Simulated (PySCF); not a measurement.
# Solver options tried on SbP, part 2 of 3

PySCF 2.14.0; each run moves one setting of the base script, with the edits that it forces. The steps go on from the part before.

## 5. DIIS space 20

Variant 3 changes DIIS space: default → 20.

Input file input.py:

```python
from pyscf import gto, dft

mol = gto.M(
    atom='Sb 0 0 0; P 0 0 2.794',
    basis='def2-svp',
    ecp={'Sb': 'def2-svp'},
    charge=0,
    spin=0,
    verbose=4,
)
mf = dft.RKS(mol, xc='hse06')
mf.diis_space = 20
mf.kernel()
mf.mulliken_pop()
mf.dip_moment()
print('orbital energies (hartree):', mf.mo_energy[..., max(0, mol.nelec[1]-3):mol.nelec[0]+3].round(4))
```

Launch:

```bash
OMP_NUM_THREADS=1 python input.py
```

Standard output:

```text
PySCF version 2.14.0

[INPUT] verbose = 4
[INPUT] num. atoms = 2
[INPUT] num. electrons = 38
[INPUT] charge = 0
[INPUT] spin (= nelec alpha-beta = 2S) = 0
[INPUT] symmetry False subgroup None
[INPUT] Mole.unit = angstrom
[INPUT] Symbol           X                Y                Z      unit          X                Y                Z       unit  Magmom
[INPUT]  1 Sb     0.000000000000   0.000000000000   0.000000000000 AA    0.000000000000   0.000000000000   0.000000000000 Bohr   0.0
[INPUT]  2 P      0.000000000000   0.000000000000   2.794000000000 AA    0.000000000000   0.000000000000   5.279894792035 Bohr   0.0

nuclear repulsion = 65.3422110835362
number of shells = 18
number of NR pGTOs = 97
number of NR cGTOs = 44
basis = def2-svp
ecp = {'Sb': 'def2-svp'}

******** <class 'pyscf.dft.rks.RKS'> ********
method = RKS
initial guess = minao
damping factor = 0
level_shift factor = 0
DIIS = <class 'pyscf.scf.diis.CDIIS'>
diis_start_cycle = 1
diis_space = 20
diis_damp = 0
SCF conv_tol = 1e-09
SCF conv_tol_grad = None
SCF max_cycles = 50
direct_scf = True
direct_scf_tol = 1e-13
XC library pyscf.dft.libxc version 7.0.0
    S. Lehtola, C. Steigemann, M. J.T. Oliveira, and M. A.L. Marques.,  SoftwareX 7, 1–5 (2018)
XC functionals = hse06
    J. Heyd, G. E. Scuseria, and M. Ernzerhof.,  J. Chem. Phys. 118, 8207 (2003)
    J. Heyd, G. E. Scuseria, and M. Ernzerhof.,  J. Chem. Phys. 124, 219906 (2006)
    A. V. Krukau, O. A. Vydrov, A. F. Izmaylov, and G. E. Scuseria.,  J. Chem. Phys. 125, 224106 (2006)
radial grids:
    Treutler-Ahlrichs [JCP 102, 346 (1995); DOI:10.1063/1.469408] (M4) radial grids

becke partition: Becke, JCP 88, 2547 (1988); DOI:10.1063/1.454033
pruning grids: <function nwchem_prune>
grids dens level: 3
symmetrized grids: False
atomic radii adjust function: <function treutler_atomic_radii_adjust>
small_rho_cutoff = 0
Set gradient conv threshold to 3.16228e-05
Initial guess from minao.
tot grids = 41144
init E= -556.087396597403
  HOMO = -0.789187775910676  LUMO = -0.482373048358382  gap/eV = 8.34885
cycle= 1 E= -578.015120207216  delta_E= -21.9  |g|= 2.71  |ddm|= 9.95
  HOMO = -0.0519155587915856  LUMO = 0.0610488712533274  gap/eV = 3.07392
cycle= 2 E= -490.3405531838  delta_E= 87.7  |g|= 12.1  |ddm|= 17.9
  HOMO = -0.10402098699263  LUMO = 0.072096973155233  gap/eV = 4.79241
cycle= 3 E= -578.784764642656  delta_E= -88.4  |g|= 1.99  |ddm|= 15.9
  HOMO = -0.15396954170236  LUMO = 0.00330459759998609  gap/eV = 4.27965
cycle= 4 E= -579.839053155365  delta_E= -1.05  |g|= 1.23  |ddm|= 4.64
  HOMO = -0.299952233119136  LUMO = -0.0833129726332207  gap/eV = 5.89505
cycle= 5 E= -579.762932827008  delta_E= 0.0761  |g|= 1.41  |ddm|= 3.84
  HOMO = -0.239051287971287  LUMO = -0.130306064101434  gap/eV = 2.95911
cycle= 6 E= -580.508104618031  delta_E= -0.745  |g|= 1.09  |ddm|= 1.12
  HOMO = -0.264458955564174  LUMO = -0.145478507546686  gap/eV = 3.23762
cycle= 7 E= -580.513287328601  delta_E= -0.00518  |g|= 1.11  |ddm|= 0.242
  HOMO = -0.287005779332286  LUMO = -0.116801099894062  gap/eV = 4.63151
cycle= 8 E= -580.176275469901  delta_E= 0.337  |g|= 1.26  |ddm|= 0.48
  HOMO = -0.256379553485187  LUMO = -0.140475636204677  gap/eV = 3.15391
cycle= 9 E= -580.512106270177  delta_E= -0.336  |g|= 1.12  |ddm|= 0.471
  HOMO = -0.256704325456139  LUMO = -0.140323329809253  gap/eV = 3.16689
cycle= 10 E= -580.506409828599  delta_E= 0.0057  |g|= 1.12  |ddm|= 0.00997
  HOMO = -0.222346586874552  LUMO = -0.156234189531114  gap/eV = 1.79901
cycle= 11 E= -581.123928758064  delta_E= -0.618  |g|= 0.612  |ddm|= 0.918
  HOMO = -0.211204711806909  LUMO = -0.144734325069035  gap/eV = 1.80875
cycle= 12 E= -581.291880088862  delta_E= -0.168  |g|= 0.0914  |ddm|= 0.775
  HOMO = -0.217123107497061  LUMO = -0.149524828481514  gap/eV = 1.83944
cycle= 13 E= -581.294156463365  delta_E= -0.00228  |g|= 0.053  |ddm|= 0.0579
  HOMO = -0.21695073824144  LUMO = -0.149309017146647  gap/eV = 1.84062
cycle= 14 E= -581.29511248048  delta_E= -0.000956  |g|= 0.0231  |ddm|= 0.0309
  HOMO = -0.217067643208561  LUMO = -0.149371630298113  gap/eV = 1.84210
cycle= 15 E= -581.295338777764  delta_E= -0.000226  |g|= 0.00243  |ddm|= 0.0266
  HOMO = -0.217076251784857  LUMO = -0.14938933161954  gap/eV = 1.84185
cycle= 16 E= -581.295341260073  delta_E= -2.48e-06  |g|= 0.000363  |ddm|= 0.00296
  HOMO = -0.217076331830374  LUMO = -0.149389428170423  gap/eV = 1.84185
cycle= 17 E= -581.295341315064  delta_E= -5.5e-08  |g|= 6.33e-05  |ddm|= 0.000314
  HOMO = -0.217076999954999  LUMO = -0.149389631296942  gap/eV = 1.84187
cycle= 18 E= -581.295341316761  delta_E= -1.7e-09  |g|= 7.47e-06  |ddm|= 7.37e-05
  HOMO = -0.21707693759892  LUMO = -0.149389583352528  gap/eV = 1.84187
cycle= 19 E= -581.295341316784  delta_E= -2.34e-11  |g|= 7.67e-07  |ddm|= 8.67e-06
  HOMO = -0.217076987167719  LUMO = -0.149389618999252  gap/eV = 1.84187
Extra cycle  E= -581.295341316758  delta_E= 2.66e-11  |g|= 8.11e-06  |ddm|= 9.28e-06
converged SCF energy = -581.295341316758
 ** Mulliken pop  **
pop of  0 Sb 4s           2.11015
pop of  0 Sb 5s          -0.07310
pop of  0 Sb 6s           1.38438
pop of  0 Sb 7s           0.53864
pop of  0 Sb 4px          0.98975
pop of  0 Sb 4py          0.98975
pop of  0 Sb 4pz          0.98622
pop of  0 Sb 5px          1.01536
pop of  0 Sb 5py          1.01536
pop of  0 Sb 5pz          1.01992
pop of  0 Sb 6px          0.44001
pop of  0 Sb 6py          0.44001
pop of  0 Sb 6pz          0.53151
pop of  0 Sb 7px          0.54037
pop of  0 Sb 7py          0.54037
pop of  0 Sb 7pz          0.43109
pop of  0 Sb 4dxy         1.95536
pop of  0 Sb 4dyz         1.95524
pop of  0 Sb 4dz^2        1.95431
pop of  0 Sb 4dxz         1.95524
pop of  0 Sb 4dx2-y2      1.95537
pop of  0 Sb 5dxy         0.04464
pop of  0 Sb 5dyz         0.05074
pop of  0 Sb 5dz^2        0.06141
pop of  0 Sb 5dxz         0.05074
pop of  0 Sb 5dx2-y2      0.04463
pop of  1 P 1s            1.99957
pop of  1 P 2s            1.98858
pop of  1 P 3s            1.35904
pop of  1 P 4s            0.61390
pop of  1 P 2px           1.97319
pop of  1 P 2py           1.97319
pop of  1 P 2pz           1.97425
pop of  1 P 3px           0.36927
pop of  1 P 3py           0.36927
pop of  1 P 3pz           0.43406
pop of  1 P 4px           0.66359
pop of  1 P 4py           0.66359
pop of  1 P 4pz           0.67887
pop of  1 P 3dxy          0.00000
pop of  1 P 3dyz          0.00250
pop of  1 P 3dz^2         0.00719
pop of  1 P 3dxz          0.00250
pop of  1 P 3dx2-y2       0.00000
 ** Mulliken atomic charges  **
charge of    0Sb =      0.07255
charge of    1P =     -0.07255
Dipole moment(X, Y, Z, Debye):  0.00000, -0.00000, -1.51161
orbital energies (hartree): [-0.2529 -0.2171 -0.2171 -0.1494 -0.1494 -0.0669]
```

Run time: 6 s. Hardware: 1 thread of Arm Neoverse V1, shared host.

This run: E(SCF) = -581.295341 Eh (no change), 19 cycles, μ = 1.51 D.

## 6. Damping 0.2

Variant 4 changes damping: none → 0.2.

Input file input.py:

```python
from pyscf import gto, dft

mol = gto.M(
    atom='Sb 0 0 0; P 0 0 2.794',
    basis='def2-svp',
    ecp={'Sb': 'def2-svp'},
    charge=0,
    spin=0,
    verbose=4,
)
mf = dft.RKS(mol, xc='hse06')
mf.damp = 0.2
mf.diis_start_cycle = 8
mf.kernel()
mf.mulliken_pop()
mf.dip_moment()
print('orbital energies (hartree):', mf.mo_energy[..., max(0, mol.nelec[1]-3):mol.nelec[0]+3].round(4))
```

Launch:

```bash
OMP_NUM_THREADS=1 python input.py
```

Standard output:

```text
PySCF version 2.14.0

[INPUT] verbose = 4
[INPUT] num. atoms = 2
[INPUT] num. electrons = 38
[INPUT] charge = 0
[INPUT] spin (= nelec alpha-beta = 2S) = 0
[INPUT] symmetry False subgroup None
[INPUT] Mole.unit = angstrom
[INPUT] Symbol           X                Y                Z      unit          X                Y                Z       unit  Magmom
[INPUT]  1 Sb     0.000000000000   0.000000000000   0.000000000000 AA    0.000000000000   0.000000000000   0.000000000000 Bohr   0.0
[INPUT]  2 P      0.000000000000   0.000000000000   2.794000000000 AA    0.000000000000   0.000000000000   5.279894792035 Bohr   0.0

nuclear repulsion = 65.3422110835362
number of shells = 18
number of NR pGTOs = 97
number of NR cGTOs = 44
basis = def2-svp
ecp = {'Sb': 'def2-svp'}

******** <class 'pyscf.dft.rks.RKS'> ********
method = RKS
initial guess = minao
damping factor = 0.2
level_shift factor = 0
DIIS = <class 'pyscf.scf.diis.CDIIS'>
diis_start_cycle = 8
diis_space = 8
diis_damp = 0
SCF conv_tol = 1e-09
SCF conv_tol_grad = None
SCF max_cycles = 50
direct_scf = True
direct_scf_tol = 1e-13
XC library pyscf.dft.libxc version 7.0.0
    S. Lehtola, C. Steigemann, M. J.T. Oliveira, and M. A.L. Marques.,  SoftwareX 7, 1–5 (2018)
XC functionals = hse06
    J. Heyd, G. E. Scuseria, and M. Ernzerhof.,  J. Chem. Phys. 118, 8207 (2003)
    J. Heyd, G. E. Scuseria, and M. Ernzerhof.,  J. Chem. Phys. 124, 219906 (2006)
    A. V. Krukau, O. A. Vydrov, A. F. Izmaylov, and G. E. Scuseria.,  J. Chem. Phys. 125, 224106 (2006)
radial grids:
    Treutler-Ahlrichs [JCP 102, 346 (1995); DOI:10.1063/1.469408] (M4) radial grids

becke partition: Becke, JCP 88, 2547 (1988); DOI:10.1063/1.454033
pruning grids: <function nwchem_prune>
grids dens level: 3
symmetrized grids: False
atomic radii adjust function: <function treutler_atomic_radii_adjust>
small_rho_cutoff = 0
Set gradient conv threshold to 3.16228e-05
Initial guess from minao.
tot grids = 41144
init E= -556.087396597403
  HOMO = -0.789187775910676  LUMO = -0.482373048358382  gap/eV = 8.34885
cycle= 1 E= -578.015120207216  delta_E= -21.9  |g|= 2.71  |ddm|= 9.95
  HOMO = -0.151475823211898  LUMO = -0.105800357922191  gap/eV = 1.24289
cycle= 2 E= -575.045153159211  delta_E= 2.97  |g|= 3.15  |ddm|= 13.7
  HOMO = -0.242076788727289  LUMO = -0.17186380504913  gap/eV = 1.91059
cycle= 3 E= -573.717717908139  delta_E= 1.33  |g|= 2.46  |ddm|= 20.3
  HOMO = -0.312997877316134  LUMO = -0.304449547025128  gap/eV = 0.23261
cycle= 4 E= -571.457328321747  delta_E= 2.26  |g|=  5.1  |ddm|= 17.4
  HOMO = -0.235403692510303  LUMO = -0.169781889422999  gap/eV = 1.78566
cycle= 5 E= -573.163020669705  delta_E= -1.71  |g|=  2.6  |ddm|= 17.6
  HOMO = -0.290054067786562  LUMO = -0.285472722355274  gap/eV = 0.12466
cycle= 6 E= -570.31413543469  delta_E= 2.85  |g|= 5.71  |ddm|= 20.6
  HOMO = -0.29398379216488  LUMO = -0.257781550824136  gap/eV = 0.98511
cycle= 7 E= -573.025328385964  delta_E= -2.71  |g|= 2.71  |ddm|= 20.8
  HOMO = -0.576799020494924  LUMO = -0.364090476105892  gap/eV = 5.78809
cycle= 8 E= -481.844607998035  delta_E= 91.2  |g|= 8.12  |ddm|= 23.6
  HOMO = -2.20898000578564  LUMO = -1.84564710476067  gap/eV = 9.88679
cycle= 9 E= -449.203432611299  delta_E= 32.6  |g|= 9.38  |ddm|=   22
  HOMO = -0.409259510929198  LUMO = -0.387814685089495  gap/eV = 0.58354
cycle= 10 E= -573.44165711493  delta_E= -124  |g|= 5.01  |ddm|= 7.95
  HOMO = -0.0847446283030706  LUMO = -0.0235963211143129  gap/eV = 1.66393
cycle= 11 E= -573.301562304282  delta_E= 0.14  |g|=  3.2  |ddm|= 12.9
  HOMO = -0.149460368528948  LUMO = -0.0773043986961748  gap/eV = 1.96346
cycle= 12 E= -580.771018792937  delta_E= -7.47  |g|= 1.66  |ddm|= 16.8
  HOMO = -0.219473470522736  LUMO = 0.0128806594678292  gap/eV = 6.32268
cycle= 13 E= -578.794947855137  delta_E= 1.98  |g|= 1.85  |ddm|= 3.04
  HOMO = -0.232947135097245  LUMO = -0.126496707622236  gap/eV = 2.89666
cycle= 14 E= -580.230195646591  delta_E= -1.44  |g|= 1.36  |ddm|= 1.88
  HOMO = -0.218722177744186  LUMO = -0.142024898774562  gap/eV = 2.08704
cycle= 15 E= -580.731243411292  delta_E= -0.501  |g|=  1.1  |ddm|= 0.618
  HOMO = -0.2415546914105  LUMO = -0.145143639595305  gap/eV = 2.62348
cycle= 16 E= -580.813964426398  delta_E= -0.0827  |g|= 0.98  |ddm|= 0.446
  HOMO = -0.302286262373904  LUMO = -0.0692589295382556  gap/eV = 6.34100
cycle= 17 E= -579.646210550695  delta_E= 1.17  |g|= 1.52  |ddm|= 3.24
  HOMO = -0.206696877992552  LUMO = -0.116289375672283  gap/eV = 2.46011
cycle= 18 E= -580.731595155511  delta_E= -1.09  |g|= 0.977  |ddm|= 3.25
  HOMO = -0.205486915452094  LUMO = -0.128357574604506  gap/eV = 2.09880
cycle= 19 E= -580.965520898951  delta_E= -0.234  |g|=  0.8  |ddm|= 0.341
  HOMO = -0.21676119872581  LUMO = -0.142647708031899  gap/eV = 2.01673
cycle= 20 E= -581.093211310016  delta_E= -0.128  |g|= 0.649  |ddm|= 0.247
  HOMO = -0.214512579957744  LUMO = -0.143582779603931  gap/eV = 1.93010
cycle= 21 E= -581.272855754134  delta_E= -0.18  |g|= 0.224  |ddm|= 0.965
  HOMO = -0.216665352896549  LUMO = -0.14929873934688  gap/eV = 1.83314
cycle= 22 E= -581.29499749947  delta_E= -0.0221  |g|= 0.0282  |ddm|= 0.286
  HOMO = -0.217160937709867  LUMO = -0.149492761351202  gap/eV = 1.84134
cycle= 23 E= -581.295297234615  delta_E= -0.0003  |g|= 0.0101  |ddm|= 0.0198
  HOMO = -0.217061667472835  LUMO = -0.149378263690368  gap/eV = 1.84176
cycle= 24 E= -581.29533856995  delta_E= -4.13e-05  |g|= 0.00255  |ddm|= 0.00811
  HOMO = -0.217079498577694  LUMO = -0.149392478748022  gap/eV = 1.84186
cycle= 25 E= -581.295341240815  delta_E= -2.67e-06  |g|= 0.000425  |ddm|= 0.00217
  HOMO = -0.217076296828331  LUMO = -0.149389108746255  gap/eV = 1.84186
cycle= 26 E= -581.295341312981  delta_E= -7.22e-08  |g|= 9.33e-05  |ddm|= 0.000342
  HOMO = -0.217077053235847  LUMO = -0.14938968870356  gap/eV = 1.84187
cycle= 27 E= -581.295341316733  delta_E= -3.75e-09  |g|= 1.1e-05  |ddm|= 8.66e-05
  HOMO = -0.217076943547645  LUMO = -0.149389591276069  gap/eV = 1.84187
cycle= 28 E= -581.295341316785  delta_E= -5.24e-11  |g|= 4.73e-07  |ddm|= 1.14e-05
  HOMO = -0.217076968234754  LUMO = -0.149389604002742  gap/eV = 1.84187
Extra cycle  E= -581.295341316775  delta_E= 1.06e-11  |g|= 5e-06  |ddm|= 5.75e-06
converged SCF energy = -581.295341316775
 ** Mulliken pop  **
pop of  0 Sb 4s           2.11015
pop of  0 Sb 5s          -0.07310
pop of  0 Sb 6s           1.38438
pop of  0 Sb 7s           0.53864
pop of  0 Sb 4px          0.98975
pop of  0 Sb 4py          0.98975
pop of  0 Sb 4pz          0.98622
pop of  0 Sb 5px          1.01536
pop of  0 Sb 5py          1.01536
pop of  0 Sb 5pz          1.01992
pop of  0 Sb 6px          0.44001
pop of  0 Sb 6py          0.44001
pop of  0 Sb 6pz          0.53151
pop of  0 Sb 7px          0.54037
pop of  0 Sb 7py          0.54037
pop of  0 Sb 7pz          0.43109
pop of  0 Sb 4dxy         1.95536
pop of  0 Sb 4dyz         1.95524
pop of  0 Sb 4dz^2        1.95431
pop of  0 Sb 4dxz         1.95524
pop of  0 Sb 4dx2-y2      1.95537
pop of  0 Sb 5dxy         0.04464
pop of  0 Sb 5dyz         0.05074
pop of  0 Sb 5dz^2        0.06141
pop of  0 Sb 5dxz         0.05074
pop of  0 Sb 5dx2-y2      0.04463
pop of  1 P 1s            1.99957
pop of  1 P 2s            1.98858
pop of  1 P 3s            1.35904
pop of  1 P 4s            0.61390
pop of  1 P 2px           1.97319
pop of  1 P 2py           1.97319
pop of  1 P 2pz           1.97425
pop of  1 P 3px           0.36926
pop of  1 P 3py           0.36926
pop of  1 P 3pz           0.43406
pop of  1 P 4px           0.66359
pop of  1 P 4py           0.66359
pop of  1 P 4pz           0.67887
pop of  1 P 3dxy          0.00000
pop of  1 P 3dyz          0.00250
pop of  1 P 3dz^2         0.00719
pop of  1 P 3dxz          0.00250
pop of  1 P 3dx2-y2       0.00000
 ** Mulliken atomic charges  **
charge of    0Sb =      0.07254
charge of    1P =     -0.07254
Dipole moment(X, Y, Z, Debye): -0.00000, -0.00000, -1.51154
orbital energies (hartree): [-0.2529 -0.2171 -0.2171 -0.1494 -0.1494 -0.0669]
```

Wall time 11 s (1 thread of Arm Neoverse V1, shared host).

This run: E(SCF) = -581.295341 Eh (no change), 28 cycles, μ = 1.51 D.

The script also starts DIIS later, which adds to the count of cycles.

(Part 2 of 3 ends here.)
